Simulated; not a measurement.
# W3N4: element swaps in one structure, part 4 of 4

Aim: put other elements on the sites of W3N4 (W → Nb; N → O), relax each crystal within the symmetry of the start, and see how size, gap and stability follow.

DFT PBEsol, scalar-relativistic, plane waves, PAW.

## (9) Full relaxation (W3O4)

The input, input.yaml:

```yaml
crystal:
  lattice:
    - [4.232400468, 0.0, 0.0]
    - [0.0, 4.232400468, 0.0]
    - [0.0, 0.0, 4.232400468]
  atoms:
    - { symbol: W, position: [0.5, 0.5, 0.0] }
    - { symbol: W, position: [0.0, 0.5, 0.5] }
    - { symbol: W, position: [0.5, 0.0, 0.5] }
    - { symbol: O, position: [0.5, 0.5, 0.5] }
    - { symbol: O, position: [0.5, 0.0, 0.0] }
    - { symbol: O, position: [0.0, 0.5, 0.0] }
    - { symbol: O, position: [0.0, 0.0, 0.5] }
basis:
  ecutwfc: 420
kpoints:
  mp_grid: { grid: [8, 8, 8] }
hamiltonian:
  xc: pbesol
scf:
  occupations: { method: gaussian, width: 0.1 }
output:
  forces: true
  stress: true
  eigenvalues: true
  write_density: true
  write_potential: true
  elf: true
  volumetric_format: npy
relax:
  adjacent_minimum: "off"
  f_tol: 0.01
  max_steps: 60
  cell: { stress_tol: 0.1 }
```

Run with:

```
> dft run input.yaml --threads 2 --pin off --max-ram 5120MiB --backend cpu --events-out ev --progress --plain --runs-dir out
```

What it wrote:

```text
Warning: RAYON_NUM_THREADS=2 ignored (pool sized by the plan → 2); use --threads N
Engine: dft, x86_64-unknown-linux-gnu
Pseudopotentials: kind: paw
Pseudopotential: W, paw, valence charge 14, recommended cutoff 420 eV (normal), W.paw
Pseudopotential: O, paw, valence charge 6, recommended cutoff 420 eV (normal), O.paw
Functional definition: PBEsol
  exchange = pbesol_x
  correlation = pbesol_c
Crystal: 7 atoms, lattice volume = 75.816 Å³
Basis set: ecut = 420 eV, 1503 PW (Γ), exchange–correlation on 60×60×60 points (8 copies of the dense FFT grid, shifted against one another)
Bands: 40, of which v1, the nominal top of the filled ones, is band 33 counted from 1 (32 counted from 0)
Symmetry: 48 space group operations
Space group: Pm-3m (ITA 221), of the structure as read, at distance tolerance 4.2e-5 Å
k-points: 35 of 512
Non-local potential: W, projectors of the file, l = 0: 3, l = 1: 2, l = 2: 2, l = 3: 1
Non-local potential: O, projectors of the file, l = 0: 2, l = 1: 2, l = 2: 1
PAW form: soft (Blöchl's): semilocal exchange-correlation on the pseudo side does not see the compensation charge
PAW frozen core: W, regenerated for the run's functional, and the local potential with it (the file was generated under x = pbe(κ = 0.804, μ = 0.2195149727645171), c = pbe(β = 0.06672455060314922))
PAW frozen core: O, regenerated for the run's functional, and the local potential with it (the file was generated under x = pbe(κ = 0.804, μ = 0.2195149727645171), c = pbe(β = 0.06672455060314922))
PAW one-centre angular grid: W, 590 points (default); XC on 64 Gauss nodes
PAW one-centre angular grid: O, 110 points (default); XC on 64 Gauss nodes
Initial density: superposition of atomic densities (neutral atoms: chi_scale 0, normalization atom), corrected by the library's trained network
Initial wavefunctions: pseudopotential atomic-orbital guess
Functional: x = pbesol(κ = 0.804, μ = 0.12345679012345678), c = pbesol(β = 0.046)
SCF iter   1: F=—  HF=-33006.925585 eV  |F-HF|=—  |Δ(HF+E_count)|=         —  Δρ=2.74e-2  dr2=5.41e-1  ethr=1.77e-3  ⟨swp⟩=6.2  Hψ=5644  notcnv=0
preconditioner: auto → LDOS  [metal: Δε(μ)=0.007 eV  Ē_g=10.326 eV  σ=0.100 eV  W_gap=0.04  n_scr=26 (ndim 8)  ℏωp=27.6 eV  f_vac=0.028  D(μ)=8.29/eV (n_scr^D=92)  β→1.0]
SCF iter   2: F=—  HF=-33006.820950 eV  |F-HF|=—  |Δ(HF+E_count)|=   1.05e-1  Δρ=1.21e-2  dr2=8.47e-2  ethr=8.20e-4  ⟨swp⟩=2.0  Hψ=2246  notcnv=0  defer=37
SCF iter   3: F=—  HF=-33006.806250 eV  |F-HF|=—  |Δ(HF+E_count)|=   1.47e-2  Δρ=6.12e-3  dr2=2.94e-2  ethr=1.28e-4  ⟨swp⟩=2.1  Hψ=2128  notcnv=0  defer=37
SCF iter   4: F=—  HF=-33006.798989 eV  |F-HF|=—  |Δ(HF+E_count)|=   7.26e-3  Δρ=1.12e-3  dr2=6.63e-4  ethr=4.46e-5  ⟨swp⟩=2.0  Hψ=1964  notcnv=0  defer=37
SCF iter   5: F=—  HF=-33006.798856 eV  |F-HF|=—  |Δ(HF+E_count)|=   1.34e-4  Δρ=1.89e-4  dr2=1.79e-5  ethr=1.00e-6  ⟨swp⟩=2.0  Hψ=2109  notcnv=0  defer=37
SCF iter   6: F=—  HF=-33006.799065 eV  |F-HF|=—  |Δ(HF+E_count)|=   2.10e-4  Δρ=4.00e-5  dr2=5.51e-7  ethr=2.71e-8  ⟨swp⟩=2.0  Hψ=2149  notcnv=0  defer=37
SCF iter   7: F=-33006.799066 eV  HF=-33006.799066 eV  |F-HF|=1.07e-8  |Δ(HF+E_count)|=   1.72e-7  Δρ=6.50e-6  dr2=2.27e-8  ethr=1.52e-10  ⟨swp⟩=15.1  Hψ=11510  notcnv=0
SCF 1 converged in 7 iterations: F = -33006.799066 eV  dr2 = 2.27e-8
relax step   1: F+E_penalty+E_count = -33006.79906550 eV  Δ(F+E_penalty+E_count) = +0.000e0 eV  max|allowed force component| = 1.255e-29 eV/Å  Δτ_max = 0.0000 Å  P = +0.141 GPa  Ω = 75.816 Å³  (7 SCF iters, dr2 threshold 1.00e-7 eV, accepted)
Crystal: 7 atoms, lattice volume = 75.856 Å³
Initial density: handed on by an earlier stage of this run
Initial wavefunctions: those handed on with the density
iter 1 solved again at ethr=5.32e-9 eV; its pass at ethr=3.10e-3 eV (dr2=3.51e-6 eV) is discarded
SCF iter   1: F=—  HF=-33006.798691 eV  |F-HF|=—  |Δ(HF+E_count)|=         —  Δρ=6.78e-5  dr2=2.48e-6  ethr=5.32e-9  ⟨swp⟩=2.2  Hψ=6707  notcnv=0
preconditioner: auto → LDOS  [metal: Δε(μ)=0.010 eV  Ē_g=10.472 eV  σ=0.100 eV  W_gap=0.06  n_scr=26 (ndim 8)  ℏωp=27.6 eV  f_vac=0.027  D(μ)=9.00/eV (n_scr^D=122)  β→1.0]
SCF iter   2: F=—  HF=-33006.798902 eV  |F-HF|=—  |Δ(HF+E_count)|=   2.11e-4  Δρ=3.10e-5  dr2=3.69e-7  ethr=3.76e-9  ⟨swp⟩=2.0  Hψ=2475  notcnv=0
SCF iter   3: F=-33006.798902 eV  HF=-33006.798902 eV  |F-HF|=2.10e-8  |Δ(HF+E_count)|=   2.90e-8  Δρ=6.64e-6  dr2=3.63e-8  ethr=7.51e-11  ⟨swp⟩=7.8  Hψ=10431  notcnv=0
SCF 2 converged in 3 iterations: F = -33006.798902 eV  dr2 = 3.63e-8
relax step   2: F+E_penalty+E_count = -33006.79890153 eV  Δ(F+E_penalty+E_count) = +1.640e-4 eV  max|allowed force component| = 2.416e-28 eV/Å  Δτ_max = 0.0000 Å  P = -0.012 GPa  Ω = 75.856 Å³  energy of the carried Pulay correction = -1.801e-4 eV  (3 SCF iters, dr2 threshold 4.96e-8 eV, accepted)
Initial wavefunctions: pseudopotential atomic-orbital guess (no wavefunctions were taken with the density)
iter 1 solved again at ethr=3.55e-8 eV; its pass at ethr=3.10e-3 eV (dr2=2.34e-5 eV) is discarded
SCF iter   1: F=—  HF=-33006.798815 eV  |F-HF|=—  |Δ(HF+E_count)|=         —  Δρ=1.38e-5  dr2=5.73e-8  ethr=3.55e-8  ⟨swp⟩=4.3  Hψ=10377  notcnv=0
SCF iter   2: F=—  HF=-33006.799028 eV  |F-HF|=—  |Δ(HF+E_count)|=   2.14e-4  Δρ=1.60e-5  dr2=9.98e-8  ethr=8.68e-11  ⟨swp⟩=3.5  Hψ=3389  notcnv=0
SCF iter   3: F=—  HF=-33006.799028 eV  |F-HF|=—  |Δ(HF+E_count)|=   2.08e-9  Δρ=8.24e-6  dr2=3.04e-8  ethr=8.68e-11  ⟨swp⟩=1.3  Hψ=1416  notcnv=0
SCF iter   4: F=—  HF=-33006.799028 eV  |F-HF|=—  |Δ(HF+E_count)|=   1.24e-9  Δρ=2.94e-6  dr2=7.31e-9  ethr=4.61e-11  ⟨swp⟩=1.1  Hψ=1404  notcnv=0
SCF iter   5: F=—  HF=-33006.799028 eV  |F-HF|=—  |Δ(HF+E_count)|=   1.17e-9  Δρ=9.52e-7  dr2=7.04e-10  ethr=1.11e-11  ⟨swp⟩=2.3  Hψ=1889  notcnv=0
SCF iter   6: F=-33006.799028 eV  HF=-33006.799028 eV  |F-HF|=2.91e-11  |Δ(HF+E_count)|=  1.31e-10  Δρ=4.89e-7  dr2=9.33e-11  ethr=1.00e-12  ⟨swp⟩=8.7  Hψ=7871  notcnv=0
SCF 3 converged in 6 iterations: F = -33006.799028 eV  dr2 = 9.33e-11
relax step   3: F+E_penalty+E_count = -33006.79902836 eV  Δ(F+E_penalty+E_count) = -1.268e-4 eV  max|allowed force component| = 1.178e-28 eV/Å  Δτ_max = 0.0000 Å  P = -0.009 GPa  Ω = 75.856 Å³  stress off target by 8.69e-3 GPa  SCF on the basis re-selected at this cell (its energy is not comparable with the rows above)  (6 SCF iters)
basis re-selected at this cell: Δ(F+E_penalty+E_count) = -1.268e-4 eV, ΔP = +0.004 GPa vs the last step (what re-selecting the basis moved, of the pressure what is left beyond the Pulay correction that the steps carried, after the strain that the cell walked since its last selection, with what the two solves' SCF thresholds leave and, on support functions, any second-order correction that the steps lacked; it is no measure of the basis error at this ecutwfc). This SCF's stress stands 8.69e-3 GPa from its target on what of the cell is left free (relax.cell.stress_tol is 1.00e-1 GPa) and its largest allowed force component is 1.18e-28 eV/Å (relax.f_tol is 1.00e-2 eV/Å): within both
SCF converged after 6 iterations
Free energy (F): -33006.799028 eV
Harris-Foulkes:  -33006.799028 eV  (|F-HF|=2.91e-11)
Internal energy: -33006.754027 eV  (E = F + TS)
E sigma→0 (E₀):  -33006.776528 eV
Entropy (-TS):   -0.045001 eV (-6.429 meV/atom)
Fermi energy:    18.868612 eV
--- Per-component energies (eV) ---
  E_band       = -315.433239
  E_kinetic    = 2063.242205
  E_local      = -3456.858627  (includes V_loc(G=0)·N_el)
  E_nonlocal   = 208.741031
  E_hartree    = 1242.421440
  E_xc         = -1084.930058
  E_vxc        = -1087.444911  (∫ρ·V_xc dr)
  E_paw        = -25920.473470  (= ΣΔE_a)
  E_vpaw       = -527.965646  (= ΣTr[D̂ρ^β])
  E_aug_tail   = 0.009590  (compensation charges beyond the density's cutoff)
  E_ewald      = -6059.712666
  E_core_change = 0.806528  (= ΣΔE_core)
  E_smearing   = -0.045001  (= −TS)
  E_closure    = 0.000000  (closes the sum)
  Σ components = -33006.799028   (vs F -33006.799028, Δ=0.00e0)
--- Forces (eV/Å), atoms counted from 1 ---
  atom   1  W     -0.00000000    -0.00000000    -0.00000000
  atom   2  W     -0.00000000     0.00000000     0.00000000
  atom   3  W     -0.00000000     0.00000000     0.00000000
  atom   4  O     -0.00000000    -0.00000000     0.00000000
  atom   5  O      0.00000000    -0.00000000    -0.00000000
  atom   6  O      0.00000000    -0.00000000     0.00000000
  atom   7  O      0.00000000     0.00000000    -0.00000000
  max |Σ_I F_I| component: 3.53e-28 eV/Å
--- Stress (GPa, compression-positive) ---
       -0.008691       0.000000      -0.000000
        0.000000      -0.008691      -0.000000
       -0.000000      -0.000000      -0.008691
  P = ⅓ Tr σ = -0.0087 GPa (-0.087 kbar)
--- Band table (eV; the first three rows and the last of 35) ---
  k-point 0: bands = ["-56.7992", "-56.7365", "-56.7365", "-21.4563", "-21.4563", "-21.4563", "-20.9971", "-20.9971", "-20.9971", "-20.8841", "-20.8841", "-20.8841", "-5.4922", "-3.1192", "-2.5128", "-2.5128", "10.0241", "10.0241", "10.0241", "12.0113", "12.0113", "12.0113", "12.6411", "12.6411", "12.6411", "13.3407", "13.3407", "13.3407", "13.8185", "13.8185", "13.8185", "17.8838", "17.8838", "17.8838", "18.2580", "18.3430", "18.3430", "20.0569", "20.6113", "20.6113"]
  k-point 1: bands = ["-56.7971", "-56.7386", "-56.7365", "-21.4459", "-21.4459", "-21.4430", "-21.0014", "-21.0005", "-21.0005", "-20.9099", "-20.8916", "-20.8916", "-5.4133", "-3.0531", "-2.5046", "-2.4367", "9.6779", "9.9792", "9.9792", "11.5535", "11.7888", "11.7888", "12.1626", "12.5100", "12.5100", "13.3866", "13.5904", "13.6452", "13.6452", "13.9734", "13.9734", "17.7678", "18.1208", "18.1208", "18.3644", "18.3888", "19.1688", "20.1857", "20.6851", "20.9413"]
  k-point 2: bands = ["-56.7912", "-56.7444", "-56.7364", "-21.4189", "-21.4189", "-21.4045", "-21.0119", "-21.0118", "-21.0118", "-20.9786", "-20.9083", "-20.9083", "-5.2166", "-2.8968", "-2.4746", "-2.2456", "8.8967", "9.8706", "9.8706", "10.5748", "11.1790", "11.4300", "11.4300", "12.4660", "12.4660", "13.3054", "13.3747", "13.3747", "13.5054", "15.0523", "15.0523", "17.4865", "18.5058", "18.5781", "18.6457", "18.6457", "20.1391", "20.3143", "20.3143", "20.7550"]
  k-point 34: bands = ["-56.7572", "-56.7572", "-56.7572", "-21.8800", "-21.3367", "-21.3367", "-21.3367", "-20.9994", "-20.9994", "-20.7874", "-20.7874", "-20.7874", "-3.8249", "-1.5806", "-1.5806", "-1.5806", "6.8136", "6.8136", "6.8136", "9.4087", "9.5540", "9.5540", "9.5540", "9.6554", "9.6554", "9.6554", "13.8015", "13.8015", "19.0272", "19.0272", "19.0272", "19.4815", "19.4815", "19.4815", "19.9520", "20.2191", "20.2191", "22.7860", "23.3638", "23.3638"]
--- Relaxed structure (2 steps of the walk, 2 accepted, 1 SCFs on fresh bases) ---
  F+E_penalty+E_count = -33006.79902836 eV   max|allowed force component| = 1.178e-28 eV/Å   (the final SCF, on the basis selected at the relaxed cell)
  cell:  # Å, volume = 75.8563 Å³
    - [4.233152044785834, 0.0, 0.0]
    - [0.0, 4.233152044785834, 3.209883240645393e-35]
    - [0.0, 3.209883240645393e-35, 4.233152044785834]
  atoms:
    - { symbol: W, position: [0.5000000000000001, 0.5000000000000001, -1.3225573026688406e-39] }
    - { symbol: W, position: [6.877297973878439e-39, 0.5000000000000001, 0.5000000000000001] }
    - { symbol: W, position: [0.5000000000000001, -1.6531966283357167e-39, 0.5000000000000001] }
    - { symbol: O, position: [0.5000000000000001, 0.5000000000000001, 0.5000000000000001] }
    - { symbol: O, position: [0.5000000000000001, 2.049963819136842e-39, 5.290229210675721e-40] }
    - { symbol: O, position: [-1.1638504263486589e-38, 0.5000000000000001, -1.3225573026688406e-39] }
    - { symbol: O, position: [-5.290229210675717e-40, 4.82733415474187e-39, 0.5000000000000001] }
```

Run time: 15 s. Hardware: 2 threads of Intel Xeon Platinum 8175M at 2.50GHz (Skylake/Cascade Lake), shared host; peak memory 0.47 GiB.

The steps of the relaxation:

| step | energy from step 1 (eV/cell) | largest force component (eV/Å) | pressure (GPa) | volume (Å³) |
| --- | --- | --- | --- | --- |
| 1 | 0.0000 | 0.0000 | 0.14 | 75.82 |
| 2 | 0.0002 | 0.0000 | -0.01 | 75.86 |
| 3 | 0.0000 | 0.0000 | -0.01 | 75.86 |

Step 1 is the start. Step 3 repeats the geometry before it on a plane-wave basis chosen anew for that cell, so its energy need not be comparable with the rows above.

|  | before | after | change |
| --- | --- | --- | --- |
| a (Å) | 4.232 | 4.233 | 0.0 % |
| b (Å) | 4.232 | 4.233 | 0.0 % |
| c (Å) | 4.232 | 4.233 | 0.0 % |
| volume (Å³/atom) | 10.83 | 10.84 | +0.1 % |
| shortest distance (Å) | 2.116 | 2.117 | 0.0 % |
| space group (0.01 Å) | Pm-3m | Pm-3m | same |

Forces and stress were held to the start's 48 operations: a distortion of lower symmetry was not tested.

Density in a lattice plane of the grid's cell (edges 4.23 and 4.23 Å, at 0.500 of the third edge), which holds W and O.

Ten even steps from '0' (0.29 e/Å³) to '9' (7.66 e/Å³):
```
875210012466566421001257
542100001356665310000124
211000000123332100000011
000000000011111000000000
000000000000000000000000
111000000000000000000011
332100000011211000000123
665310000134543100001356
566421001257875210012466
456521001369996310012565
566421001257875210012466
665310000134543100001356
332100000011211000000123
111000000000000000000011
000000000000000000000000
000000000011111000000000
211000000123332100000011
542100001356665310000124
875210012466566421001257
986310012565456521001368
```
Columns run along the first of these edges and rows up along the second, over one cell in 24 and 20 even steps from the bottom left corner. Atoms in the plane (fractional): W at (0.50, 1.00), W at (0.00, 0.50), O at (0.50, 0.50), O at (1.00, 1.00).

ELF in the same plane.

Values, 12 rows by 12 columns:
```
0.64 0.76 0.63 0.18 0.48 0.68 0.43 0.68 0.48 0.18 0.63 0.76
0.72 0.63 0.37 0.19 0.30 0.49 0.48 0.49 0.30 0.19 0.37 0.63
0.18 0.18 0.19 0.20 0.18 0.17 0.17 0.17 0.18 0.20 0.19 0.18
0.47 0.48 0.30 0.18 0.32 0.60 0.71 0.60 0.32 0.18 0.30 0.48
0.44 0.68 0.49 0.17 0.60 0.77 0.65 0.77 0.60 0.17 0.49 0.68
0.00 0.43 0.48 0.17 0.71 0.65 0.19 0.65 0.71 0.17 0.48 0.43
0.44 0.68 0.49 0.17 0.60 0.77 0.65 0.77 0.60 0.17 0.49 0.68
0.47 0.48 0.30 0.18 0.32 0.60 0.71 0.60 0.32 0.18 0.30 0.48
0.18 0.18 0.19 0.20 0.18 0.17 0.17 0.17 0.18 0.20 0.19 0.18
0.72 0.63 0.37 0.19 0.30 0.49 0.48 0.49 0.30 0.19 0.37 0.63
0.64 0.76 0.63 0.18 0.48 0.68 0.43 0.68 0.48 0.18 0.63 0.76
0.20 0.64 0.72 0.18 0.47 0.44 0.00 0.44 0.47 0.18 0.72 0.64
```
Columns run along the first of these edges and rows up along the second, over one cell in 12 and 12 even steps from the bottom left corner. Atoms in the plane (fractional): W at (0.50, 1.00), W at (0.00, 0.50), O at (0.50, 0.50), O at (1.00, 1.00).

Both are smooth fields of the valence electrons: close to the nuclei they are not physical.

The highest ELF values outside the cores: 0.84 in the shell around O, 0.6 Å from O.

## (10) Comparison

```
  swap  formula  volume (Å³/atom)  a (Å)  b (Å)  c (Å)  gap (eV)  space group  ΔH_f (eV/atom)
  none     W3N4             10.43  4.180  4.180  4.180     metal  Pm-3m (221)          -0.223
W → Nb    Nb3N4             11.09  4.266  4.266  4.266     metal  Pm-3m (221)          -1.061
 N → O     W3O4             10.84  4.233  4.233  4.233     metal  Pm-3m (221)          -0.563
```

Lengths are those of the computed cell. Formation energies count from the elements' standard states in the same functional (gases as molecules), at zero temperature and without zero-point motion.

## (11) What came out

This closing draws on all 4 parts.

```
      quantity                                                value
W → Nb (Nb3N4)  11.09 Å³/atom, gap none (metal), ΔH_f -1.06 eV/atom
  N → O (W3O4)  10.84 Å³/atom, gap none (metal), ΔH_f -0.56 eV/atom
```

The volume per atom runs from +3.9 % (W3O4) to +6.3 % (Nb3N4) against the relaxed parent. All of them are metals at this level. Nb3N4 has the lowest formation energy in this structure (-1.06 eV/atom). A negative value alone does not show stability: other structures and competing compounds were not computed. The runs treat W without spin-orbit coupling. Spin polarisation is off in the runs that give these values; a magnetic solution could lie lower.
